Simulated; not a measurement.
# C7H21GeNSi: one molecule under many settings

How do the results and run time of C7H21GeNSi respond when the settings are drawn wide?

Program: an electronic-structure code, Gaussian basis. Level of theory: the settings change from run to run. These are calculated values, not measurements.

## (1) The geometry

The geometry comes from an earlier relaxation with PBE0-D4 in a triple-zeta def2 set; it is a stationary point, not always the lowest conformer.

SMILES `CC(C)(C)[N]([GeH3])[Si](C)(C)C`, 31 atoms, charge 0, spin multiplicity 1.

Atoms are counted from 1 here; the program's logs count them from 0.

Bond lengths: C1–C2 1.530 Å, C1–H11 1.093 Å, C1–H12 1.093 Å, C1–H13 1.092 Å, C2–C3 1.526 Å, C2–C4 1.529 Å, C2–N5 1.482 Å, C3–H14 1.092 Å, C3–H15 1.092 Å, C3–H16 1.090 Å, C4–H17 1.092 Å, C4–H18 1.093 Å, C4–H19 1.091 Å, N5–Ge6 1.857 Å, N5–Si7 1.744 Å, Ge6–H20 1.544 Å, Ge6–H21 1.538 Å, Ge6–H22 1.536 Å and more. Angles: C2–C1–H11 111.4°, C2–C1–H12 111.0°, C2–C1–H13 110.3°, H11–C1–H12 107.5°, H11–C1–H13 108.1°, H12–C1–H13 108.4°, C1–C2–C3 108.1°, C1–C2–C4 110.1°, C1–C2–N5 110.7°, C3–C2–C4 106.8°, C3–C2–N5 110.9°, C4–C2–N5 110.2°, C2–C3–H14 109.3°, C2–C3–H15 112.1°, C2–C3–H16 111.2°, H14–C3–H15 107.3°, H14–C3–H16 108.0°, H15–C3–H16 108.8° and more.

## (2) RPA/x2c-TZVPPall

This run has correlated electrons set to all, high accuracy.

in.yaml

```yaml
crystal:
  periodic: [false, false, false]
  atoms:
    - {symbol: C, position_ang: [-1.023348, -1.038346, -2.005674]}
    - {symbol: C, position_ang: [-1.285925, -0.483708, -0.604213]}
    - {symbol: C, position_ang: [-1.293194, -1.653581, 0.375323]}
    - {symbol: C, position_ang: [-2.674564, 0.153818, -0.543558]}
    - {symbol: N, position_ang: [-0.250933, 0.509704, -0.232164]}
    - {symbol: Ge, position_ang: [-0.111352, 2.029013, -1.290576]}
    - {symbol: Si, position_ang: [1.124825, 0.185348, 0.790021]}
    - {symbol: C, position_ang: [2.089322, 1.786010, 0.980392]}
    - {symbol: C, position_ang: [2.300822, -1.079248, 0.048875]}
    - {symbol: C, position_ang: [0.684473, -0.340678, 2.538659]}
    - {symbol: H, position_ang: [-1.043690, -0.246557, -2.758421]}
    - {symbol: H, position_ang: [-1.781473, -1.775624, -2.283518]}
    - {symbol: H, position_ang: [-0.043695, -1.520176, -2.045913]}
    - {symbol: H, position_ang: [-2.046713, -2.379980, 0.063646]}
    - {symbol: H, position_ang: [-0.332829, -2.172389, 0.401584]}
    - {symbol: H, position_ang: [-1.541651, -1.322641, 1.384122]}
    - {symbol: H, position_ang: [-2.857931, 0.554546, 0.455804]}
    - {symbol: H, position_ang: [-3.445343, -0.588898, -0.765201]}
    - {symbol: H, position_ang: [-2.785441, 0.965556, -1.263772]}
    - {symbol: H, position_ang: [1.217812, 2.039293, -2.075490]}
    - {symbol: H, position_ang: [-0.183800, 3.294073, -0.418356]}
    - {symbol: H, position_ang: [-1.257508, 2.069811, -2.312390]}
    - {symbol: H, position_ang: [1.495503, 2.573799, 1.449818]}
    - {symbol: H, position_ang: [2.499726, 2.175968, 0.046683]}
    - {symbol: H, position_ang: [2.936796, 1.576780, 1.640698]}
    - {symbol: H, position_ang: [3.187051, -1.190606, 0.681225]}
    - {symbol: H, position_ang: [2.636179, -0.754568, -0.940229]}
    - {symbol: H, position_ang: [1.851183, -2.068698, -0.061742]}
    - {symbol: H, position_ang: [1.557009, -0.178331, 3.179295]}
    - {symbol: H, position_ang: [0.405142, -1.391269, 2.624135]}
    - {symbol: H, position_ang: [-0.134153, 0.264782, 2.936433]}
basis:
  gaussian: {orbitals: x2c-TZVPPall}
hamiltonian: {xc: {name: HF}}
correlation: {method: rpa, electrons: all}
accuracy: high
```

Launch:

```
dft run in.yaml --threads 11 --pin off --events-out ev --progress --plain --max-ram 174080MiB --backend cuda --devices 0, --max-vram 75GiB
```

The program printed:

```text
Functional definition: HF
  name "HF"
  cite "Fock, Z. Phys. 61, 126 (1930) doi:10.1007/BF01340294"
  parent pbe
  exchange = exact_x
  correlation = 0
11621 factors; integrals over basis functions are off by at most 2.2e-7 eV
mean field evaluation 1: about -73969.0931 eV, gradient 6.1e1 eV
mean field evaluation 2: about -73969.5812 eV, gradient 6.1e1 eV
mean field evaluation 4: about -73979.4122 eV, gradient 8.4e0 eV
mean field evaluation 8: about -73979.6174 eV, gradient 3.7e-1 eV
mean field evaluation 16: about -73979.6179 eV, gradient 1.8e-8 eV
mean field -73979.61785591 eV, -2718.7008110185 hartree, gradient 1.8e-8 eV, S^2 0.000000; 0 other end points of the search recorded, 0 dependent functions left out
reference -73979.61785591 eV, -2718.7008110185 hartree; 58, 58 occupied and 574, 574 virtual orbitals, 11621 factors
Total energy: -74057.39796012 eV, -2721.5591771271 hartree
Relativity: scalar
```

Run time: 32 s. Hardware: 1 × H100 with 11 threads of AMD EPYC 7R13, shared host; peak host memory 15 GiB.

## (3) r2SCAN0/def2-TZVP

Set apart from the defaults: atoms shaken by 0.08 Å, D3(BJ) with three-body dispersion, the search for lower states set to light.

in.yaml

```yaml
crystal:
  periodic: [false, false, false]
  atoms:
    - {symbol: C, position_ang: [-0.990953, -1.091166, -2.071987]}
    - {symbol: C, position_ang: [-1.274278, -0.434886, -0.727633]}
    - {symbol: C, position_ang: [-1.151605, -1.637894, 0.425295]}
    - {symbol: C, position_ang: [-2.760296, 0.205050, -0.549295]}
    - {symbol: N, position_ang: [-0.279066, 0.293764, -0.276934]}
    - {symbol: Ge, position_ang: [-0.030140, 2.065310, -1.252063]}
    - {symbol: Si, position_ang: [1.060717, 0.097379, 0.929571]}
    - {symbol: C, position_ang: [2.053548, 1.691060, 1.100587]}
    - {symbol: C, position_ang: [2.428993, -1.099872, 0.118179]}
    - {symbol: C, position_ang: [0.642395, -0.286513, 2.656097]}
    - {symbol: H, position_ang: [-1.099871, -0.250188, -2.768068]}
    - {symbol: H, position_ang: [-1.912191, -1.746239, -2.383275]}
    - {symbol: H, position_ang: [-0.057098, -1.454128, -2.006956]}
    - {symbol: H, position_ang: [-2.062079, -2.389180, -0.064892]}
    - {symbol: H, position_ang: [-0.271955, -2.020723, 0.376509]}
    - {symbol: H, position_ang: [-1.675498, -1.514937, 1.331577]}
    - {symbol: H, position_ang: [-2.918283, 0.593187, 0.469565]}
    - {symbol: H, position_ang: [-3.379925, -0.725818, -0.789010]}
    - {symbol: H, position_ang: [-2.881425, 0.866709, -1.170773]}
    - {symbol: H, position_ang: [1.258100, 2.089965, -1.917393]}
    - {symbol: H, position_ang: [-0.094960, 3.358003, -0.283518]}
    - {symbol: H, position_ang: [-1.177753, 2.057150, -2.372915]}
    - {symbol: H, position_ang: [1.437324, 2.576924, 1.414419]}
    - {symbol: H, position_ang: [2.450709, 2.133489, 0.038809]}
    - {symbol: H, position_ang: [3.060683, 1.594738, 1.629458]}
    - {symbol: H, position_ang: [3.281374, -1.179789, 0.720922]}
    - {symbol: H, position_ang: [2.902611, -0.846211, -0.896634]}
    - {symbol: H, position_ang: [1.818054, -2.092450, -0.123762]}
    - {symbol: H, position_ang: [1.485463, -0.137311, 3.284761]}
    - {symbol: H, position_ang: [0.480092, -1.543147, 2.547002]}
    - {symbol: H, position_ang: [-0.107047, 0.339343, 2.987015]}
basis:
  gaussian: {orbitals: def2-TZVP}
hamiltonian: {xc: {name: r2SCAN0}, dispersion: d3bjatm}
scf: {lower_state_search: light}
```

Launched as before.

The program printed, shortened:

```text
Functional definition: r2SCAN0
  name "r2SCAN0"
  cite "Bursch, Neugebauer, Ehlert & Grimme, J. Chem. Phys. 156, 134105 (2022) doi:10.1063/5.0086040"
  cite "Furness, Kaplan, Ning, Perdew & Sun, J. Phys. Chem. Lett. 11, 8208 (2020) doi:10.1021/acs.jpclett.0c02405"
  cite "Furness, Kaplan, Ning, Perdew & Sun, J. Phys. Chem. Lett. 11, 9248 (2020) doi:10.1021/acs.jpclett.0c03077"
  parent r2scan
[...]
3008 factors; their error is unknown
[...]
mean field -73479.46788119 eV, -2700.3206384615 hartree, gradient 2.1e-5 eV, S^2 0.000000; 0 other end points of the search recorded, 0 dependent functions left out
reference -73479.46789582 eV, -2700.3206389990 hartree; 58, 58 occupied and 401, 401 virtual orbitals, 3008 factors
Total energy: -73479.83314695 eV, -2700.3340617308 hartree
```

Wall time 7 s (1 × H100 with 11 threads of AMD EPYC 7R13, shared host); peak host memory 1 GiB.

## (4) B3LYP/def2-SVPD

This run has D3(BJ) dispersion, high accuracy.

in.yaml

```yaml
crystal:
  periodic: [false, false, false]
  atoms:
    - {symbol: C, position_ang: [-1.023348, -1.038346, -2.005674]}
    - {symbol: C, position_ang: [-1.285925, -0.483708, -0.604213]}
    - {symbol: C, position_ang: [-1.293194, -1.653581, 0.375323]}
    - {symbol: C, position_ang: [-2.674564, 0.153818, -0.543558]}
    - {symbol: N, position_ang: [-0.250933, 0.509704, -0.232164]}
    - {symbol: Ge, position_ang: [-0.111352, 2.029013, -1.290576]}
    - {symbol: Si, position_ang: [1.124825, 0.185348, 0.790021]}
    - {symbol: C, position_ang: [2.089322, 1.786010, 0.980392]}
    - {symbol: C, position_ang: [2.300822, -1.079248, 0.048875]}
    - {symbol: C, position_ang: [0.684473, -0.340678, 2.538659]}
    - {symbol: H, position_ang: [-1.043690, -0.246557, -2.758421]}
    - {symbol: H, position_ang: [-1.781473, -1.775624, -2.283518]}
    - {symbol: H, position_ang: [-0.043695, -1.520176, -2.045913]}
    - {symbol: H, position_ang: [-2.046713, -2.379980, 0.063646]}
    - {symbol: H, position_ang: [-0.332829, -2.172389, 0.401584]}
    - {symbol: H, position_ang: [-1.541651, -1.322641, 1.384122]}
    - {symbol: H, position_ang: [-2.857931, 0.554546, 0.455804]}
    - {symbol: H, position_ang: [-3.445343, -0.588898, -0.765201]}
    - {symbol: H, position_ang: [-2.785441, 0.965556, -1.263772]}
    - {symbol: H, position_ang: [1.217812, 2.039293, -2.075490]}
    - {symbol: H, position_ang: [-0.183800, 3.294073, -0.418356]}
    - {symbol: H, position_ang: [-1.257508, 2.069811, -2.312390]}
    - {symbol: H, position_ang: [1.495503, 2.573799, 1.449818]}
    - {symbol: H, position_ang: [2.499726, 2.175968, 0.046683]}
    - {symbol: H, position_ang: [2.936796, 1.576780, 1.640698]}
    - {symbol: H, position_ang: [3.187051, -1.190606, 0.681225]}
    - {symbol: H, position_ang: [2.636179, -0.754568, -0.940229]}
    - {symbol: H, position_ang: [1.851183, -2.068698, -0.061742]}
    - {symbol: H, position_ang: [1.557009, -0.178331, 3.179295]}
    - {symbol: H, position_ang: [0.405142, -1.391269, 2.624135]}
    - {symbol: H, position_ang: [-0.134153, 0.264782, 2.936433]}
basis:
  gaussian: {orbitals: def2-SVPD}
hamiltonian: {xc: {name: B3LYP}, dispersion: d3bj}
accuracy: high
output: {forces: true}
```

The command is unchanged.

The program printed, shortened:

```text
Functional definition: B3LYP
  name "B3LYP"
  cite "Stephens, Devlin, Chabalowski & Frisch, J. Phys. Chem. 98, 11623 (1994) doi:10.1021/j100096a001"
  cite "Becke, Phys. Rev. A 38, 3098 (1988) doi:10.1103/PhysRevA.38.3098"
  cite "Lee, Yang & Parr, Phys. Rev. B 37, 785 (1988) doi:10.1103/PhysRevB.37.785"
  cite "Vosko, Wilk & Nusair, Can. J. Phys. 58, 1200 (1980) doi:10.1139/p80-159"
[...]
7833 factors; integrals over basis functions are off by at most 1.4e-8 eV
[...]
mean field -73475.76598119 eV, -2700.1845961459 hartree, gradient 6.9e-8 eV, S^2 0.000000; 0 other end points of the search recorded, 0 dependent functions left out
[...]
reference -73475.76605184 eV, -2700.1845987421 hartree; 58, 58 occupied and 332, 332 virtual orbitals, 7833 factors
Total energy: -73477.49369775 eV, -2700.2480885583 hartree
[...]
Atom 21 at    -1.257508     2.069811    -2.312390 Å, force    -0.006063    -0.002016    -0.006779 eV/Å
Atom 22 at     1.495503     2.573799     1.449818 Å, force    -0.116755     0.159531     0.098087 eV/Å
Atom 23 at     2.499726     2.175968     0.046683 Å, force     0.089580     0.079573    -0.175508 eV/Å
Atom 24 at     2.936796     1.576780     1.640698 Å, force     0.162981    -0.039576     0.121095 eV/Å
Atom 25 at     3.187051    -1.190606     0.681225 Å, force     0.171432    -0.017479     0.129649 eV/Å
Atom 26 at     2.636179    -0.754568    -0.940229 Å, force     0.065395     0.066502    -0.206182 eV/Å
Atom 27 at     1.851183    -2.068698    -0.061742 Å, force    -0.092493    -0.188219    -0.024381 eV/Å
Atom 28 at     1.557009    -0.178331     3.179295 Å, force     0.162610     0.028672     0.116910 eV/Å
Atom 29 at     0.405142    -1.391269     2.624135 Å, force    -0.049804    -0.211092     0.025314 eV/Å
Atom 30 at    -0.134153     0.264782     2.936433 Å, force    -0.170260     0.119329     0.077660 eV/Å
Dipole moment:    -0.073484    -0.140664     0.005240 e Å
```

It took 20 s on 1 × H100 with 11 threads of AMD EPYC 7R13, shared host; peak host memory 1.9 GiB.

Largest force 0.326 eV/Å, dipole 0.76 D.

## (5) r2SCAN/aug-cc-pVDZ

Set apart from the defaults: high accuracy.

Edit in.yaml of step 4 so:

```diff
@@ -35,5 +35,4 @@
 basis:
-  gaussian: {orbitals: def2-SVPD}
-hamiltonian: {xc: {name: B3LYP}, dispersion: d3bj}
+  gaussian: {orbitals: aug-cc-pVDZ}
+hamiltonian: {xc: {name: r2SCAN}}
 accuracy: high
-output: {forces: true}
```

The command is unchanged.

The program printed:

```text
Functional definition: r2SCAN
  name "r2SCAN"
  cite "Furness, Kaplan, Ning, Perdew & Sun, J. Phys. Chem. Lett. 11, 8208 (2020) doi:10.1021/acs.jpclett.0c02405"
  cite "Furness, Kaplan, Ning, Perdew & Sun, J. Phys. Chem. Lett. 11, 9248 (2020) doi:10.1021/acs.jpclett.0c03077"
  parent r2scan
  parameter k0 = 0.174
  parameter k1 = 0.065
  parameter a1 = 4.9479
  exchange = r2scan_x(k0 = k0, k1 = k1, a1 = a1)
  correlation = r2scan_c
8422 factors; integrals over basis functions are off by at most 4.7e-9 eV
mean field evaluation 1: about -73443.0831 eV, gradient 1.3e2 eV
mean field evaluation 2: about -73312.9779 eV, gradient 2.4e2 eV
mean field evaluation 4: about -73482.2175 eV, gradient 1.4e1 eV
mean field evaluation 8: about -73482.7048 eV, gradient 1.8e-1 eV
mean field evaluation 16: about -73482.7079 eV, gradient 2.2e-4 eV
mean field -73482.70793143 eV, -2700.4397081116 hartree, gradient 3.0e-8 eV, S^2 0.000000; 0 other end points of the search recorded, 0 dependent functions left out
reference -73482.70793717 eV, -2700.4397083226 hartree; 58, 58 occupied and 378, 378 virtual orbitals, 8422 factors
Total energy: -73482.70793717 eV, -2700.4397083226 hartree
```

Wall time 16 s (1 × H100 with 11 threads of AMD EPYC 7R13, shared host); peak host memory 2.2 GiB.

## (6) RPBE/cc-pVDZ

Set apart from the defaults: unrestricted orbitals, atoms shaken by 0.03 Å, a grid of angular degree 47, D4 dispersion, the search for lower states set to full.

in.yaml

```yaml
crystal:
  periodic: [false, false, false]
  atoms:
    - {symbol: C, position_ang: [-1.004297, -1.028962, -1.992164]}
    - {symbol: C, position_ang: [-1.275513, -0.445098, -0.650082]}
    - {symbol: C, position_ang: [-1.284951, -1.652616, 0.357441]}
    - {symbol: C, position_ang: [-2.684928, 0.138724, -0.546686]}
    - {symbol: N, position_ang: [-0.276102, 0.510145, -0.177022]}
    - {symbol: Ge, position_ang: [-0.066026, 2.028354, -1.260295]}
    - {symbol: Si, position_ang: [1.163817, 0.186562, 0.803893]}
    - {symbol: C, position_ang: [2.047611, 1.785497, 0.926608]}
    - {symbol: C, position_ang: [2.264095, -1.099779, 0.065197]}
    - {symbol: C, position_ang: [0.671671, -0.364280, 2.517785]}
    - {symbol: H, position_ang: [-1.035596, -0.249961, -2.805969]}
    - {symbol: H, position_ang: [-1.779005, -1.692161, -2.250978]}
    - {symbol: H, position_ang: [-0.062167, -1.526209, -2.029359]}
    - {symbol: H, position_ang: [-2.050171, -2.422234, 0.075226]}
    - {symbol: H, position_ang: [-0.307151, -2.171410, 0.342676]}
    - {symbol: H, position_ang: [-1.620993, -1.300998, 1.351556]}
    - {symbol: H, position_ang: [-2.861515, 0.585277, 0.474761]}
    - {symbol: H, position_ang: [-3.469935, -0.609472, -0.758110]}
    - {symbol: H, position_ang: [-2.779188, 0.983932, -1.330706]}
    - {symbol: H, position_ang: [1.241725, 2.060142, -2.030530]}
    - {symbol: H, position_ang: [-0.113984, 3.315668, -0.420618]}
    - {symbol: H, position_ang: [-1.263431, 2.040589, -2.285401]}
    - {symbol: H, position_ang: [1.491686, 2.605844, 1.432992]}
    - {symbol: H, position_ang: [2.491465, 2.135662, 0.086241]}
    - {symbol: H, position_ang: [2.898356, 1.571263, 1.646820]}
    - {symbol: H, position_ang: [3.154974, -1.223275, 0.729175]}
    - {symbol: H, position_ang: [2.586166, -0.725634, -0.931091]}
    - {symbol: H, position_ang: [1.881217, -2.093849, -0.074934]}
    - {symbol: H, position_ang: [1.502506, -0.145465, 3.202292]}
    - {symbol: H, position_ang: [0.424226, -1.360975, 2.709110]}
    - {symbol: H, position_ang: [-0.129055, 0.238521, 2.929994]}
basis:
  gaussian: {orbitals: cc-pVDZ, final_grid: {core_spheres: 20, valence_spheres: 16, degree: 47}}
magnetization: {spin_polarized: true, initial_magnetization: 0}
hamiltonian: {xc: {name: RPBE}, dispersion: d4}
scf: {lower_state_search: full}
output: {forces: true}
```

Launch:

```
dft run in.yaml --threads 11 --pin off --events-out ev --progress --plain --max-ram 174080MiB --backend cpu
```

The program printed, shortened:

```text
Functional definition: RPBE
  name "RPBE"
  cite "Hammer, Hansen & Nørskov, Phys. Rev. B 59, 7413 (1999) doi:10.1103/PhysRevB.59.7413"
  cite "Perdew, Burke & Ernzerhof, Phys. Rev. Lett. 77, 3865 (1996) doi:10.1103/PhysRevLett.77.3865"
[...]
3289 factors; their error is unknown
[...]
mean field -73484.10667524 eV, -2700.4911109984 hartree, gradient 3.4e-5 eV, S^2 0.000000; 0 other end points of the search recorded, 0 dependent functions left out
[...]
reference -73484.10672786 eV, -2700.4911129322 hartree; 58, 58 occupied and 204, 204 virtual orbitals, 3289 factors
Total energy: -73487.31475015 eV, -2700.6090055771 hartree
Atom 0 at    -1.004297    -1.028962    -1.992164 Å, force     0.127233     2.080562    -1.380917 eV/Å
Atom 1 at    -1.275513    -0.445098    -0.650082 Å, force    -0.587989    -1.380077     2.204280 eV/Å
[...]
Atom 21 at    -1.263431     2.040589    -2.285401 Å, force     0.332530     0.102482     0.163518 eV/Å
Atom 22 at     1.491686     2.605844     1.432992 Å, force    -0.135704    -0.202825    -0.214323 eV/Å
Atom 23 at     2.491465     2.135662     0.086241 Å, force     1.605580     1.368623    -3.365011 eV/Å
Atom 24 at     2.898356     1.571263     1.646820 Å, force    -0.343414     0.081874    -0.379184 eV/Å
Atom 25 at     3.154974    -1.223275     0.729175 Å, force     0.039729     0.131108    -0.269040 eV/Å
Atom 26 at     2.586166    -0.725634    -0.931091 Å, force     0.249581    -0.114184     0.044200 eV/Å
Atom 27 at     1.881217    -2.093849    -0.074934 Å, force    -0.722117    -0.936285    -0.093299 eV/Å
Atom 28 at     1.502506    -0.145465     3.202292 Å, force     0.592861     0.083838     0.234223 eV/Å
Atom 29 at     0.424226    -1.360975     2.709110 Å, force    -0.553607    -2.358281    -0.018746 eV/Å
Atom 30 at    -0.129055     0.238521     2.929994 Å, force    -0.832635     0.578692     0.096162 eV/Å
Dipole moment:     0.108479    -0.138018     0.065261 e Å
```

It took 9.5 s on 11 threads of AMD EPYC 7R13, shared host; peak memory 0.93 GiB.

Largest force 4.311 eV/Å, dipole 0.90 D, ⟨S²⟩ 0.000.

(Part 1 of 2 ends here.)
